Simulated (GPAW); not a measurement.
**BrCl (bromine chloride): PBE/real-space grid (scalar-relativistic datasets)**

We compute energy and one-electron properties of BrCl (bromine chloride). 

The calculation is run with GPAW 26.7.0.

4 further runs of the same task are left out: 2 that didn't finish, 2 set aside as unsound or not needed.

**Measured values to compare with.**

From NIST CCCBDB, for the gas: dipole moment 0.52 D.

The runs below are set against these values where they give the same quantity.

## (1) The molecule

The species is BrCl (2 atoms), meant as a singlet with charge 0. SMILES: `ClBr`. Geometry: the measured bond length.

Bond lengths: Cl1–Br2 2.136 Å.

## (2) Energy and one-electron properties at PBE/real-space grid (scalar-relativistic datasets)

Contents of run.xyz:

```xyz
2

Cl     0.000000     0.000000     0.000000
Br     0.000000     0.000000     2.136065
```

Contents of calc.py:

```python
import numpy as np
from ase.io import read
from ase.units import Debye
from gpaw import GPAW

# Geometry
molecule = read('run.xyz')
molecule.center(vacuum=4.5)

# GPAW settings
gpaw_calc = GPAW(mode='fd', h=0.18, xc='PBE', maxiter=150, txt='-')
molecule.calc = gpaw_calc

energy = molecule.get_potential_energy()
print(f'Energy: {energy:.5f} eV')
forces = molecule.get_forces()
print('Forces (eV/Ang)')
for symbol, f in zip(molecule.symbols, forces):
    print(f'{symbol:2} {f[0]:9.4f} {f[1]:9.4f} {f[2]:9.4f}')
dipole = molecule.get_dipole_moment() / Debye
print(f'Dipole                  {np.linalg.norm(dipole):.3f} D')
homo, lumo = gpaw_calc.get_homo_lumo()
print(f'HOMO                    {homo:.3f} eV')
print(f'LUMO                    {lumo:.3f} eV')
print(f'Gap = {lumo - homo:.3f} eV')
```

On the command line:

```console
$ python calc.py
```

The log of the run:

```text
__  _  _
 | _ |_)|_||  |
 |__||  | ||/\| - 26.7.0

units:  Angstrom and eV
cores:  1
OpenMP: False

Versions:
  Python: 3.12.14
  ASE:    3.29.0
  Numpy:  2.5.5
  Scipy:  1.18.1
  Libxc:  7.0.0

        _gpaw.cpython-312-x86_64-linux-gnu.so

Input parameters:
  mode=FD(),
  h=0.18,
  maxiter=150,
  xc=XC(name='PBE')

Diagonalizing LCAO Hamiltonian
Converting LCAO to fd mode
       .---------------------.
      /|                     |
     / |                     |
    /  |                     |
   /   |                     |
  /    |                     |
 *     |                     |
 |     |                     |
 |     |                     |
 |     |       Br            |
 |     |                     |
 |     |       Cl            |
 |     |                     |
 |     |                     |
 |     .---------------------.
 |    /                     /
 |   /                     /
 |  /                     /
 | /                     /
 |/                     /
 *---------------------*

Atoms  # Å, Bohr magnetons
|   | symbol |        x |        y |        z |    initial magnetic moments |
|---|--------|----------|----------|----------|-----------------------------|
| 0 |     Cl | 4.500000 | 4.500000 | 4.500000 | ( 0.0000,  0.0000,  0.0000) |
| 1 |     Br | 4.500000 | 4.500000 | 6.636065 | ( 0.0000,  0.0000,  0.0000) |

Unit cell  # Å
| periodic |        x |        y |         z |   lengths |    angles |
|----------|----------|----------|-----------|-----------|-----------|
|       no | 9.000000 | 0.000000 |  0.000000 |  9.000000 | 90.000000 |
|       no | 0.000000 | 9.000000 |  0.000000 |  9.000000 | 90.000000 |
|       no | 0.000000 | 0.000000 | 11.136065 | 11.136065 | 90.000000 |

Number of symmetries: 8
Symmetry operations  # r_c * U_cc + t_c -> r_c
|   | kind |            matrix            |
|---|------|------------------------------|
| 0 |  E   |  1, 0, 0,  0, 1, 0,  0, 0, 1 |
| 1 |  σ   |  1, 0, 0,  0,-1, 0,  0, 0, 1 |
| 2 |  σ   |  0, 1, 0,  1, 0, 0,  0, 0, 1 |
| 3 |  C4  |  0, 1, 0, -1, 0, 0,  0, 0, 1 |
| 4 |  C4  |  0,-1, 0,  1, 0, 0,  0, 0, 1 |
| 5 |  σ   |  0,-1, 0, -1, 0, 0,  0, 0, 1 |
| 6 |  σ   | -1, 0, 0,  0, 1, 0,  0, 0, 1 |
| 7 |  C2  | -1, 0, 0,  0,-1, 0,  0, 0, 1 |

BZ-sampling:
  Number of BZ points: 1
  Number of IBZ points: 1

  Monkhorst-Pack size: [1, 1, 1]
  Monkhorst-Pack shift: [0, 0, 0]

K-points  # in reciprocal-cell coordinates
|   |                                coordinates |     weight |
|---|--------------------------------------------|------------|
| 0 | (  0.00000000,   0.00000000,   0.00000000) | 1.00000000 |

Uniform wave function grid shape: (np.int64(51), np.int64(51), np.int64(59))
Spin-components: 1 (collinear spins)
Bands:           8
Projectors:      10
Spin-degeneracy: 2
Datatype:        float64

  Storage: CPU
  Wave functions: 9_821_376 bytes (9_821_376 per core)

Parallelization:
  kpt:    1
  domain: 1
  band:   1

Density:
  Valence electrons: 14.0
  Components: 1
  Grid points: [52 52 60]
  Charge: 0.0  # |e|

Potential:
  Grid points: [52 52 60]

species:
  Cl:
    name:    Chlorine
    Z:       17.0
    valence: 7
    core:    10
    charge:  0.0  # [|e|]
    file:    Cl.PBE.gz
    compensation charges:
      type: gauss
      rc: 0.25  # [Å]
      lmax: 2
    cutoffs:
      filter: 1.40  # [Å]
      core: 1.49  # [Å]
    projectors
    | kind |    occ | energy [eV] | rcut [Å] |
    |------|--------|-------------|----------|
    |   3s |  2.000 |     -20.689 |    0.794 |
    |   3p |  5.000 |      -8.594 |    0.794 |
    |    s |        |       6.523 |    0.794 |
    |    p |        |      18.617 |    0.794 |
    |    d |        |       0.000 |    0.794 |

    Using partial waves for Cl as LCAO basis

  Br:
    name:    Bromine
    Z:       35.0
    valence: 7
    core:    28
    charge:  0.0  # [|e|]
    file:    Br.PBE.gz
    compensation charges:
      type: gauss
      rc: 0.35  # [Å]
      lmax: 2
    cutoffs:
      filter: 1.98  # [Å]
      core: 2.38  # [Å]
    projectors
    | kind |    occ | energy [eV] | rcut [Å] |
    |------|--------|-------------|----------|
    |   4s |  2.000 |     -20.121 |    1.111 |
    |   4p |  5.000 |      -7.861 |    1.111 |
    |    s |        |       7.091 |    1.111 |
    |    p |        |      19.351 |    1.111 |
    |    d |        |       0.000 |    1.111 |

    Using partial waves for Br as LCAO basis

Reference energy: -83457.197125  # eV

eigensolver:
  PPCG
  Converge bands: occupied
  niter=2

density mixing:
  MSR1-Mixer
  Pratt-step length: 0.05
  Maximum mixing coefficient: 0.75
  Old densities: 10
  SVD Regularization: 0.005
  Good broyden scale: 1.0
  Trust region scale: 1.0
  Backstep threshold: 4.0
  History deletion threshold: 6.0
  Fourier metric: weight=20.0, sigma=0.015

occupation numbers:
  # Zero width

FastPoissonSolver using
    Stencil: 6*3+1=19 point O(h^6) finite-difference Laplacian
    FFT axes: []
    FST axes: [np.int64(0), np.int64(1), np.int64(2)]

xc functional:
  name: PBE with 2 nearest neighbor stencil
interpolation: tri-quintic # 5. degree polynomial

Initialization done in: 1.075 s

convergence criteria:
- Maximum [total energy] change in last 3 cyles: 0.0005 eV / valence electron
- Maximum integral of absolute [dens]ity change: 0.0001 electrons / valence electron
- Maximum integral of absolute [eigenst]ate change: 4e-08 eV^2 / valence electron
maximum number of iterations: 150

SCF iterations
|iter     |     time |      energy | eigst |  dens |
|---------|----------|-------------|-------|-------|
|iter:   1| 00:00:01 |   -3.491857 | +0.35 |       |
|iter:   2| 00:00:02 |   -3.475661 | -0.56 | -1.02 |
|iter:   3| 00:00:02 |   -3.206258 | -0.37 | -1.05 |
|iter:   4| 00:00:03 |   -3.197194 | -0.70 | -1.58 |
|iter:   5| 00:00:03 |   -3.197422 | -1.76 | -2.09 |
|iter:   6| 00:00:04 |   -3.197394c| -2.59 | -2.40 |
|iter:   7| 00:00:04 |   -3.197446c| -3.37 | -3.00 |
|iter:   8| 00:00:05 |   -3.197451c| -4.14 | -3.56 |
|iter:   9| 00:00:05 |   -3.197452c| -4.83 | -3.99 |
|iter:  10| 00:00:06 |   -3.197452c| -5.40 | -4.37c|
|iter:  11| 00:00:06 |   -3.197452c| -6.06 | -4.83c|
|iter:  12| 00:00:07 |   -3.197452c| -6.68 | -5.23c|
|iter:  13| 00:00:08 |   -3.197452c| -7.32 | -5.48c|
|iter:  14| 00:00:08 |   -3.197452c| -7.49c| -5.79c|

Converged in 14 steps
SCF loop duration: 7.041 s (0.503 s/step)
Energy contributions relative to reference atoms: (reference = -83457.197125)

Energy contributions:
  Kinetic:           4.968419
  Coulomb:          -4.512005
  Zero:              0.174887
  External:          0.000000
  Xc:               -3.828753
  Entropy:           0.000000
  Spinorbit:         0.000000
  ----------------------------
  Free energy:      -3.197452
  Extrapolated:     -3.197452

dipole moment: (0.000000, -0.000000, 0.106691)  # |e|*Ang

Fermi level: -5.721
Eigenvalues  # (at kpt = [0.000, 0.000, 0.000])
| band index |      eig [eV] | occ [0-2] |
|------------|---------------|-----------|
|          0 |       -22.774 |     2.000 |
|          1 |       -19.209 |     2.000 |
|          2 |       -11.419 |     2.000 |
|          3 |        -9.417 |     2.000 |
|          4 |        -9.417 |     2.000 |
|          5 |        -7.026 |     2.000 |
|          6 |        -7.026 |     2.000 |
|          7 |        -4.416 |     0.000 |

Gap: 2.609 eV
Transition (v -> c):
  (s=0, k=0, n=6, [0.00, 0.00, 0.00]) -> (s=0, k=0, n=7, [0.00, 0.00, 0.00])
No difference between direct/indirect transitions
vacuum-level: 0.000  # V
Energy: -3.19745 eV

Forces  # eV/Ang
|       x |       y |        z |
|---------|---------|----------|
| 0.00000 | 0.00000 | -0.51773 |  # Cl   0
| 0.00000 | 0.00000 |  0.50837 |  # Br   1

Force computation time: 0.030  # s
Forces (eV/Ang)
Cl    0.0000    0.0000   -0.5177
Br    0.0000    0.0000    0.5084
Dipole                  0.512 D
HOMO                    -7.026 eV
LUMO                    -4.416 eV
Gap = 2.609 eV
```

Run time: 8.6 s. Hardware: 1 thread of Intel Xeon 6975P-C (Granite Rapids), shared host; peak memory 0.38 GiB.

## (3) Summary of results

Level: PBE/real-space grid (scalar-relativistic datasets).

| quantity | value |
| --- | --- |
| energy as printed (from the program's reference atoms) | -3.1975 eV |
| dipole moment | 0.51 D |
| HOMO energy | -7.03 eV |
| LUMO energy | -4.42 eV |
| HOMO–LUMO gap | 2.61 eV |
| largest force on an atom | 0.518 eV/Å |

**Reading.** The largest force is 0.52 eV/Å: the shape isn't a stationary point for this species at this level. The measured dipole moment is 0.52 D (NIST CCCBDB); the computed value is within 0.01 D.
